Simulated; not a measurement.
# Yb: moment against volume

Aim: scale the cell of Yb and follow its moments, with and without spin polarisation. Methods of the runs shown: PAW.

Method: DFT, r2SCAN, PAW with the program's default frozen-core files, scalar-relativistic.

**1. The system as given**

Symmetry: P6_3/mmc, No. 194, hexagonal system. The conventional cell has a = 3.880 Å, b = 3.880 Å, c = 6.386 Å, α = 90.00°, β = 90.00°, γ = 120.00°. Yb (site symmetry -6m2) is surrounded by 12 Yb at 3.88 to 3.90 Å.

Coordinates:

```xyz
2
Lattice="3.8799 0.0000 0.0000 -1.9400 3.3601 0.0000 0.0000 0.0000 6.3859" Properties=species:S:1:pos:R:3 pbc="T T T"
Yb    0.0000    2.2401    1.5965
Yb    1.9400    1.1200    4.7894
```

Atoms are numbered in the order of the input: Yb1, Yb2.

**2. Free moments from the typed start, PAW**

input.yaml reads:

```yaml
crystal:
  lattice:
    - [3.8799, 0.0, 0.0]
    - [-1.93995, 3.3600919641, 0.0]
    - [0.0, 0.0, 6.3859]
  atoms:
    - { symbol: Yb, position: [0.3333333333, 0.6666666667, 0.25], spin: 1.0 }
    - { symbol: Yb, position: [0.6666666667, 0.3333333333, 0.75], spin: 1.0 }
magnetization:
  spin_polarized: true
kpoints:
  mp_grid: { grid: [9, 9, 5] }
scf:
  occupations: { method: fermi_dirac, width: 0.08 }
hamiltonian:
  xc: r2scan
  pseudopotentials: { kind: paw }
output:
  forces: true
  stress: true
  eigenvalues: true
  populations: true
```

Command:

```console
dft run input.yaml --threads 1 --pin off --max-ram 3072MiB --backend cpu --events-out ev --progress --plain --runs-dir out
```

The log of the run (excerpt; [...] marks lines left out):

```text
Warning: where an SCF of this run starts from atoms to list the orders of its open shells, Yb (sites 0, 1, from 0) starts with 0.44 μB on its 4f shell and 0.44 μB on its 5d shell, in the place of the 1.00 μB that the deck gives it: its open shells can hold no more by Hund's first rule. To [...]
Yb: projections on atomic orbitals take those of the free atom [Kr 4d10] 4f14 5s2 5p6 5d0 6s2, of charge +0.00 (hamiltonian.pseudopotentials.projection_atoms); the dataset's partial waves leave at most 1.5e-4 of an orbital's norm unspanned inside its sphere
[...]
Pseudopotentials: kind: paw
Pseudopotential: Yb, paw, valence charge 24, recommended cutoff 500 eV (meta_gga)
Functional definition: r2SCAN
[...]
Crystal: 2 atoms, lattice volume = 83.252 Å³
[...]
Spin contamination: 0.0756 ħ² per cell (⟨S²⟩ above its minimum at these occupations)
Per-site moments (μB) at R_I (Å): [(0.030002027502432624, 1.6004587499897014), (0.030002027502433283, 1.6004587499897014)]
Free energy (F): -27611.585801 eV
[...]
E sigma→0 (E₀):  -27611.528310 eV
Entropy (-TS):   -0.114982 eV (-57.491 meV/atom)
Fermi energy:    8.905944 eV
[...]
--- Forces (eV/Å), atoms counted from 1 ---
  atom   1  Yb    -0.00000000    -0.00000000     0.00000000
  atom   2  Yb    -0.00000000     0.00000000     0.00000000
[...]
--- Stress (GPa, compression-positive) ---
       -2.384563       0.000000       0.000000
        0.000000      -2.384563       0.000000
        0.000000       0.000000      -2.462843
  P = ⅓ Tr σ = -2.4107 GPa (-24.107 kbar)
--- Band table (eV; the first three rows and the last of 72) ---
[...]
--- Löwdin populations: 2 sites ---
  site symbol       q [e]    m [muB]
     0     Yb     23.9333     0.0559
     1     Yb     23.9333     0.0559
  spilling = 0.002778 (of n_electrons = 48.000000)
```

Wall time 2.7 min (1 thread of Intel Xeon 6975P-C (Granite Rapids), shared host); peak memory 0.95 GiB.

Read from it: total moment 0.11 μB; site moments Yb1 0.03, Yb2 0.03 μB; pressure -2.41 GPa; no gap.

**3. No spin polarisation, PAW**

input.yaml reads:

```yaml
crystal:
  lattice:
    - [3.8799, 0.0, 0.0]
    - [-1.93995, 3.3600919641, 0.0]
    - [0.0, 0.0, 6.3859]
  atoms:
    - { symbol: Yb, position: [0.3333333333, 0.6666666667, 0.25] }
    - { symbol: Yb, position: [0.6666666667, 0.3333333333, 0.75] }
kpoints:
  mp_grid: { grid: [9, 9, 5] }
scf:
  occupations: { method: fermi_dirac, width: 0.08 }
hamiltonian:
  xc: r2scan
  pseudopotentials: { kind: paw }
output:
  forces: true
  stress: true
  eigenvalues: true
```

Command:

```console
dft run input.yaml --threads 1 --pin off --max-ram 3072MiB --backend cpu --events-out ev --progress --plain --runs-dir out
```

The log of the run (excerpt; [...] marks lines left out):

```text
band count auto-derived: 30, from the close of a first SCF at 29 (N_el = 48.0; filled up to band 24; 29 by the electrons, moments and atoms)
[...]
Pseudopotentials: kind: paw
Pseudopotential: Yb, paw, valence charge 24, recommended cutoff 500 eV (meta_gga)
Functional definition: r2SCAN
[...]
Crystal: 2 atoms, lattice volume = 83.252 Å³
[...]
Fermi energy:    8.903389 eV
[...]
--- Forces (eV/Å), atoms counted from 1 ---
  atom   1  Yb     0.00000000     0.00000000     0.00000000
  atom   2  Yb     0.00000000    -0.00000000     0.00000000
[...]
--- Stress (GPa, compression-positive) ---
       -2.501713       0.000000       0.000000
       -0.000000      -2.501713       0.000000
        0.000000       0.000000      -2.224594
  P = ⅓ Tr σ = -2.4093 GPa (-24.093 kbar)
--- Band table (eV; the first three rows and the last of 36) ---
[...]
```

It took 11 s on 1 thread of Intel Xeon 6975P-C (Granite Rapids), shared host; peak memory 0.64 GiB.

In short: pressure -2.41 GPa; no gap.

**4. Volume scaled by 0.7, PAW**

input.yaml reads:

```yaml
crystal:
  lattice:
    - [3.4449787364, 0.0, 0.0]
    - [-1.7224893682, 2.9834391012, 0.0]
    - [0.0, 0.0, 5.6700661647]
  atoms:
    - { symbol: Yb, position: [0.3333333333, 0.6666666667, 0.25], spin: 1.0 }
    - { symbol: Yb, position: [0.6666666667, 0.3333333333, 0.75], spin: 1.0 }
magnetization:
  spin_polarized: true
kpoints:
  mp_grid: { grid: [9, 9, 5] }
scf:
  occupations: { method: fermi_dirac, width: 0.08 }
hamiltonian:
  xc: r2scan
  pseudopotentials: { kind: paw }
output:
  forces: true
  stress: true
  eigenvalues: true
  populations: true
  write_density: true
  write_potential: true
  elf: true
  volumetric_format: npy
```

Command:

```console
dft run input.yaml --threads 1 --pin off --max-ram 3072MiB --backend cpu --events-out ev --progress --plain --runs-dir out
```

The log of the run (excerpt; [...] marks lines left out):

```text
Warning: where an SCF of this run starts from atoms to list the orders of its open shells, Yb (sites 0, 1, from 0) starts with 0.44 μB on its 4f shell and 0.44 μB on its 5d shell, in the place of the 1.00 μB that the deck gives it: its open shells can hold no more by Hund's first rule. To [...]
Yb: projections on atomic orbitals take those of the free atom [Kr 4d10] 4f14 5s2 5p6 5d0 6s2, of charge +0.00 (hamiltonian.pseudopotentials.projection_atoms); the dataset's partial waves leave at most 1.5e-4 of an orbital's norm unspanned inside its sphere
[...]
Pseudopotentials: kind: paw
Pseudopotential: Yb, paw, valence charge 24, recommended cutoff 500 eV (meta_gga)
Functional definition: r2SCAN
[...]
WARN: the starting moments were not kept: the SCF closed with an absolute magnetisation of 4.9e-4 μB, where they sum to 2 μB in size (2 sites). That is at most 0.1 of that sum. Measured as dr2_m measures the in/out step, that magnetisation stands 9.0e-8 eV from none, at or under the [...]
Free energy (F): -27611.548215 eV
[...]
E sigma→0 (E₀):  -27611.501295 eV
Entropy (-TS):   -0.093840 eV (-46.920 meV/atom)
Fermi energy:    13.392951 eV
[...]
--- Forces (eV/Å), atoms counted from 1 ---
  atom   1  Yb     0.00000000    -0.00000000     0.00000000
  atom   2  Yb    -0.00000000     0.00000000     0.00000000
[...]
--- Stress (GPa, compression-positive) ---
        4.649387       0.000000       0.000000
       -0.000000       4.649387       0.000000
        0.000000       0.000000       4.713206
  P = ⅓ Tr σ = 4.6707 GPa (46.707 kbar)
--- Band table (eV; the first three rows and the last of 72) ---
[...]
--- Löwdin populations: 2 sites ---
  site symbol       q [e]    m [muB]
     0     Yb     23.9788    -0.0001
     1     Yb     23.9788    -0.0001
  spilling = 0.000881 (of n_electrons = 48.000000)
```

Run time: 24 s. Hardware: 1 thread of Intel Xeon 6975P-C (Granite Rapids), shared host; peak memory 0.62 GiB.

Read from it: total moment 0.00 μB; site moments Yb1 0.00, Yb2 0.00 μB; pressure 4.67 GPa; no gap.

Density in a lattice plane of the grid's cell (edges 3.44 and 5.67 Å, at 0.333 of the third edge), which holds Yb.

Ten even steps from '0' (0.10 e/Å³) to '9' (36.53 e/Å³):
```
00000000000000
00000000000000
00000000122100
00000001466300
00000001699410
00000001466300
00000000121100
00000000000000
00000000000000
00000000000000
00000000000000
00000000000000
00000000000000
00000000000000
00000000000000
00000000000000
00000000000000
00000000000000
00000000000000
00000000000000
```
Columns run along the first of these edges and rows up along the second, over one cell in 14 and 20 even steps from the bottom left corner. Atoms in the plane (fractional): Yb at (0.67, 0.75).

ELF in the same plane.

Ten even steps from ' ' (0.09) to '@' (0.80):
```
..--++==--..      ....      
  ::==--..    --++****==::  
    ::..    --##@@@@@@%%**::
    ..    ..**@@@@@@@@@@%%==
          ::##@@@@##%%@@@@++
    ..    ..**@@@@@@@@@@%%==
    ::..    --##@@@@@@%%**::
  ::==--..  ..--++****==::  
..--++==--..      ....      
::--------::..          ....
............::----------::::
            ..--==++++==::..
    ..        ..==++++--..  
  ..::::..    ..--====::    
  ::----::      ::====::    
  ..::::..    ..--====::    
    ..        ::==++++--..  
            ..--==++++==::..
............::::::::::::::::
----------::..            ..
```
Columns run along the first of these edges and rows up along the second, over one cell in 14 and 20 even steps from the bottom left corner. Atoms in the plane (fractional): Yb at (0.67, 0.75).

Both are smooth fields of the valence electrons: close to the nuclei they are not physical.

Maxima of ELF outside the ion cores: 0.73 between the atoms, 2.4 Å from Yb.

**5. Volume scaled by 0.7, no spin polarisation, PAW**

input.yaml reads:

```yaml
crystal:
  lattice:
    - [3.4449787364, 0.0, 0.0]
    - [-1.7224893682, 2.9834391012, 0.0]
    - [0.0, 0.0, 5.6700661647]
  atoms:
    - { symbol: Yb, position: [0.3333333333, 0.6666666667, 0.25] }
    - { symbol: Yb, position: [0.6666666667, 0.3333333333, 0.75] }
kpoints:
  mp_grid: { grid: [9, 9, 5] }
scf:
  occupations: { method: fermi_dirac, width: 0.08 }
hamiltonian:
  xc: r2scan
  pseudopotentials: { kind: paw }
output:
  forces: true
  stress: true
  eigenvalues: true
```

Command:

```console
dft run input.yaml --threads 1 --pin off --max-ram 3072MiB --backend cpu --events-out ev --progress --plain --runs-dir out
```

The log of the run (excerpt; [...] marks lines left out):

```text
band count auto-derived: 30, from the close of a first SCF at 29 (N_el = 48.0; filled up to band 24; 29 by the electrons, moments and atoms)
[...]
Pseudopotentials: kind: paw
Pseudopotential: Yb, paw, valence charge 24, recommended cutoff 500 eV (meta_gga)
Functional definition: r2SCAN
[...]
Crystal: 2 atoms, lattice volume = 58.276 Å³
[...]
Entropy (-TS):   -0.093822 eV (-46.911 meV/atom)
Fermi energy:    13.392912 eV
[...]
--- Forces (eV/Å), atoms counted from 1 ---
  atom   1  Yb     0.00000000    -0.00000000     0.00000000
  atom   2  Yb    -0.00000000     0.00000000     0.00000000
[...]
--- Stress (GPa, compression-positive) ---
        4.650372       0.000000       0.000000
        0.000000       4.650372       0.000000
        0.000000       0.000000       4.714592
  P = ⅓ Tr σ = 4.6718 GPa (46.718 kbar)
--- Band table (eV; the first three rows and the last of 36) ---
[...]
```

Run time: 9.5 s. Hardware: 1 thread of Intel Xeon 6975P-C (Granite Rapids), shared host; peak memory 0.56 GiB.

In short: pressure 4.67 GPa; no gap.

**6. Volume scaled by 0.76, PAW**

input.yaml reads:

```yaml
crystal:
  lattice:
    - [3.540721187, 0.0, 0.0]
    - [-1.7703605935, 3.0663544956, 0.0]
    - [0.0, 0.0, 5.8276479879]
  atoms:
    - { symbol: Yb, position: [0.3333333333, 0.6666666667, 0.25], spin: 1.0 }
    - { symbol: Yb, position: [0.6666666667, 0.3333333333, 0.75], spin: 1.0 }
magnetization:
  spin_polarized: true
kpoints:
  mp_grid: { grid: [9, 9, 5] }
scf:
  occupations: { method: fermi_dirac, width: 0.08 }
hamiltonian:
  xc: r2scan
  pseudopotentials: { kind: paw }
output:
  forces: true
  stress: true
  eigenvalues: true
  populations: true
```

Command:

```console
dft run input.yaml --threads 1 --pin off --max-ram 3072MiB --backend cpu --events-out ev --progress --plain --runs-dir out
```

The log of the run (excerpt; [...] marks lines left out):

```text
Warning: where an SCF of this run starts from atoms to list the orders of its open shells, Yb (sites 0, 1, from 0) starts with 0.44 μB on its 4f shell and 0.44 μB on its 5d shell, in the place of the 1.00 μB that the deck gives it: its open shells can hold no more by Hund's first rule. To [...]
Yb: projections on atomic orbitals take those of the free atom [Kr 4d10] 4f14 5s2 5p6 5d0 6s2, of charge +0.00 (hamiltonian.pseudopotentials.projection_atoms); the dataset's partial waves leave at most 1.5e-4 of an orbital's norm unspanned inside its sphere
[...]
Pseudopotentials: kind: paw
Pseudopotential: Yb, paw, valence charge 24, recommended cutoff 500 eV (meta_gga)
Functional definition: r2SCAN
[...]
WARN: the starting moments were not kept: the SCF closed with an absolute magnetisation of 1.0e-4 μB, where they sum to 2 μB in size (2 sites). That is at most 0.1 of that sum. Measured as dr2_m measures the in/out step, that magnetisation stands 3.4e-9 eV from none, at or under the [...]
Free energy (F): -27611.653553 eV
[...]
E sigma→0 (E₀):  -27611.603578 eV
Entropy (-TS):   -0.099950 eV (-49.975 meV/atom)
Fermi energy:    12.227193 eV
[...]
--- Forces (eV/Å), atoms counted from 1 ---
  atom   1  Yb    -0.00000000     0.00000000     0.00000000
  atom   2  Yb     0.00000000    -0.00000000     0.00000000
[...]
--- Stress (GPa, compression-positive) ---
        2.201003       0.000000       0.000000
       -0.000000       2.201003       0.000000
        0.000000       0.000000       2.281971
  P = ⅓ Tr σ = 2.2280 GPa (22.280 kbar)
--- Band table (eV; the first three rows and the last of 72) ---
[...]
--- Löwdin populations: 2 sites ---
  site symbol       q [e]    m [muB]
     0     Yb     23.9727     0.0000
     1     Yb     23.9727     0.0000
  spilling = 0.001137 (of n_electrons = 48.000000)
```

It took 27 s on 1 thread of Intel Xeon 6975P-C (Granite Rapids), shared host; peak memory 0.63 GiB.

Read from it: total moment 0.00 μB; site moments Yb1 0.00, Yb2 0.00 μB; pressure 2.23 GPa; no gap.

**7. Volume scaled by 0.76, no spin polarisation, PAW**

input.yaml reads:

```yaml
crystal:
  lattice:
    - [3.540721187, 0.0, 0.0]
    - [-1.7703605935, 3.0663544956, 0.0]
    - [0.0, 0.0, 5.8276479879]
  atoms:
    - { symbol: Yb, position: [0.3333333333, 0.6666666667, 0.25] }
    - { symbol: Yb, position: [0.6666666667, 0.3333333333, 0.75] }
kpoints:
  mp_grid: { grid: [9, 9, 5] }
scf:
  occupations: { method: fermi_dirac, width: 0.08 }
hamiltonian:
  xc: r2scan
  pseudopotentials: { kind: paw }
output:
  forces: true
  stress: true
  eigenvalues: true
  write_density: true
  write_potential: true
  elf: true
  volumetric_format: npy
```

Command:

```console
dft run input.yaml --threads 1 --pin off --max-ram 3072MiB --backend cpu --events-out ev --progress --plain --runs-dir out
```

The log of the run (excerpt; [...] marks lines left out):

```text
band count auto-derived: 30, from the close of a first SCF at 29 (N_el = 48.0; filled up to band 24; 29 by the electrons, moments and atoms)
[...]
Pseudopotentials: kind: paw
Pseudopotential: Yb, paw, valence charge 24, recommended cutoff 500 eV (meta_gga)
Functional definition: r2SCAN
[...]
Crystal: 2 atoms, lattice volume = 63.271 Å³
[...]
Entropy (-TS):   -0.099956 eV (-49.978 meV/atom)
Fermi energy:    12.227197 eV
[...]
--- Forces (eV/Å), atoms counted from 1 ---
  atom   1  Yb     0.00000000     0.00000000     0.00000000
  atom   2  Yb    -0.00000000    -0.00000000     0.00000000
[...]
--- Stress (GPa, compression-positive) ---
        2.200748      -0.000000       0.000000
       -0.000000       2.200748       0.000000
        0.000000       0.000000       2.281870
  P = ⅓ Tr σ = 2.2278 GPa (22.278 kbar)
--- Band table (eV; the first three rows and the last of 36) ---
[...]
```

Wall time 9.3 s (1 thread of Intel Xeon 6975P-C (Granite Rapids), shared host); peak memory 0.55 GiB.

Read from it: pressure 2.23 GPa; no gap.

Density in a lattice plane of the grid's cell (edges 3.54 and 5.83 Å, at 0.333 of the third edge), which holds Yb.

Ten even steps from '0' (0.09 e/Å³) to '9' (35.95 e/Å³):
```
00000000000000
00000000000000
00000000121000
00000001466200
00000001599410
00000001466200
00000000121000
00000000000000
00000000000000
00000000000000
00000000000000
00000000000000
00000000000000
00000000000000
00000000000000
00000000000000
00000000000000
00000000000000
00000000000000
00000000000000
```
Columns run along the first of these edges and rows up along the second, over one cell in 14 and 20 even steps from the bottom left corner. Atoms in the plane (fractional): Yb at (0.67, 0.75).

ELF in the same plane.

Ten even steps from '0' (0.08) to '9' (0.80):
```
24553100011000
02441002565410
00220037899852
00100159999984
00000269988985
00100159999984
00220037899852
02441002565410
24553100011000
33443310000012
21111223333332
00000013555421
00000002455310
01221001354200
02221000344200
01221001354200
00000002455310
00000013555421
21111223333332
33443310000012
```
Columns run along the first of these edges and rows up along the second, over one cell in 14 and 20 even steps from the bottom left corner. Atoms in the plane (fractional): Yb at (0.67, 0.75).

Both are smooth fields of the valence electrons: close to the nuclei they are not physical.

The highest ELF values outside the cores: 0.71 between the atoms, 2.5 Å from Yb.

**8. Volume scaled by 0.82, PAW**

input.yaml reads:

```yaml
crystal:
  lattice:
    - [3.6315482308, 0.0, 0.0]
    - [-1.8157741154, 3.1450130229, 0.0]
    - [0.0, 0.0, 5.9771395775]
  atoms:
    - { symbol: Yb, position: [0.3333333333, 0.6666666667, 0.25], spin: 1.0 }
    - { symbol: Yb, position: [0.6666666667, 0.3333333333, 0.75], spin: 1.0 }
magnetization:
  spin_polarized: true
kpoints:
  mp_grid: { grid: [9, 9, 5] }
scf:
  occupations: { method: fermi_dirac, width: 0.08 }
hamiltonian:
  xc: r2scan
  pseudopotentials: { kind: paw }
output:
  forces: true
  stress: true
  eigenvalues: true
  populations: true
```

Command:

```console
dft run input.yaml --threads 1 --pin off --max-ram 3072MiB --backend cpu --events-out ev --progress --plain --runs-dir out
```

The log of the run (excerpt; [...] marks lines left out):

```text
Warning: where an SCF of this run starts from atoms to list the orders of its open shells, Yb (sites 0, 1, from 0) starts with 0.44 μB on its 4f shell and 0.44 μB on its 5d shell, in the place of the 1.00 μB that the deck gives it: its open shells can hold no more by Hund's first rule. To [...]
Yb: projections on atomic orbitals take those of the free atom [Kr 4d10] 4f14 5s2 5p6 5d0 6s2, of charge +0.00 (hamiltonian.pseudopotentials.projection_atoms); the dataset's partial waves leave at most 1.5e-4 of an orbital's norm unspanned inside its sphere
[...]
Pseudopotentials: kind: paw
Pseudopotential: Yb, paw, valence charge 24, recommended cutoff 500 eV (meta_gga)
Functional definition: r2SCAN
[...]
WARN: the starting moments were not kept: the SCF closed with an absolute magnetisation of 3.7e-4 μB, where they sum to 2 μB in size (2 sites). That is at most 0.1 of that sum. Measured as dr2_m measures the in/out step, that magnetisation stands 1.8e-8 eV from none, at or under the [...]
Free energy (F): -27611.694459 eV
[...]
E sigma→0 (E₀):  -27611.641919 eV
Entropy (-TS):   -0.105080 eV (-52.540 meV/atom)
Fermi energy:    11.225494 eV
[...]
--- Forces (eV/Å), atoms counted from 1 ---
  atom   1  Yb    -0.00000000     0.00000000     0.00000000
  atom   2  Yb     0.00000000    -0.00000000     0.00000000
[...]
--- Stress (GPa, compression-positive) ---
        0.446815      -0.000000       0.000000
       -0.000000       0.446815       0.000000
        0.000000       0.000000       0.578666
  P = ⅓ Tr σ = 0.4908 GPa (4.908 kbar)
--- Band table (eV; the first three rows and the last of 72) ---
[...]
--- Löwdin populations: 2 sites ---
  site symbol       q [e]    m [muB]
     0     Yb     23.9651     0.0001
     1     Yb     23.9651     0.0001
  spilling = 0.001456 (of n_electrons = 48.000000)
```

It took 26 s on 1 thread of Intel Xeon 6975P-C (Granite Rapids), shared host; peak memory 0.64 GiB.

In short: total moment 0.00 μB; site moments Yb1 0.00, Yb2 0.00 μB; pressure 0.49 GPa; no gap.

**9. Volume scaled by 0.82, no spin polarisation, PAW**

input.yaml reads:

```yaml
crystal:
  lattice:
    - [3.6315482308, 0.0, 0.0]
    - [-1.8157741154, 3.1450130229, 0.0]
    - [0.0, 0.0, 5.9771395775]
  atoms:
    - { symbol: Yb, position: [0.3333333333, 0.6666666667, 0.25] }
    - { symbol: Yb, position: [0.6666666667, 0.3333333333, 0.75] }
kpoints:
  mp_grid: { grid: [9, 9, 5] }
scf:
  occupations: { method: fermi_dirac, width: 0.08 }
hamiltonian:
  xc: r2scan
  pseudopotentials: { kind: paw }
output:
  forces: true
  stress: true
  eigenvalues: true
```

Command:

```console
dft run input.yaml --threads 1 --pin off --max-ram 3072MiB --backend cpu --events-out ev --progress --plain --runs-dir out
```

The log of the run (excerpt; [...] marks lines left out):

```text
band count auto-derived: 30, from the close of a first SCF at 29 (N_el = 48.0; filled up to band 24; 29 by the electrons, moments and atoms)
[...]
Pseudopotentials: kind: paw
Pseudopotential: Yb, paw, valence charge 24, recommended cutoff 500 eV (meta_gga)
Functional definition: r2SCAN
[...]
Crystal: 2 atoms, lattice volume = 68.267 Å³
[...]
Entropy (-TS):   -0.105084 eV (-52.542 meV/atom)
Fermi energy:    11.225492 eV
[...]
--- Forces (eV/Å), atoms counted from 1 ---
  atom   1  Yb    -0.00000000    -0.00000000     0.00000000
  atom   2  Yb     0.00000000     0.00000000     0.00000000
[...]
--- Stress (GPa, compression-positive) ---
        0.446660      -0.000000       0.000000
       -0.000000       0.446660       0.000000
        0.000000       0.000000       0.578806
  P = ⅓ Tr σ = 0.4907 GPa (4.907 kbar)
--- Band table (eV; the first three rows and the last of 36) ---
[...]
```

It took 9.2 s on 1 thread of Intel Xeon 6975P-C (Granite Rapids), shared host; peak memory 0.57 GiB.

Result: pressure 0.49 GPa; no gap.

(Part 1 of 4 ends here.)
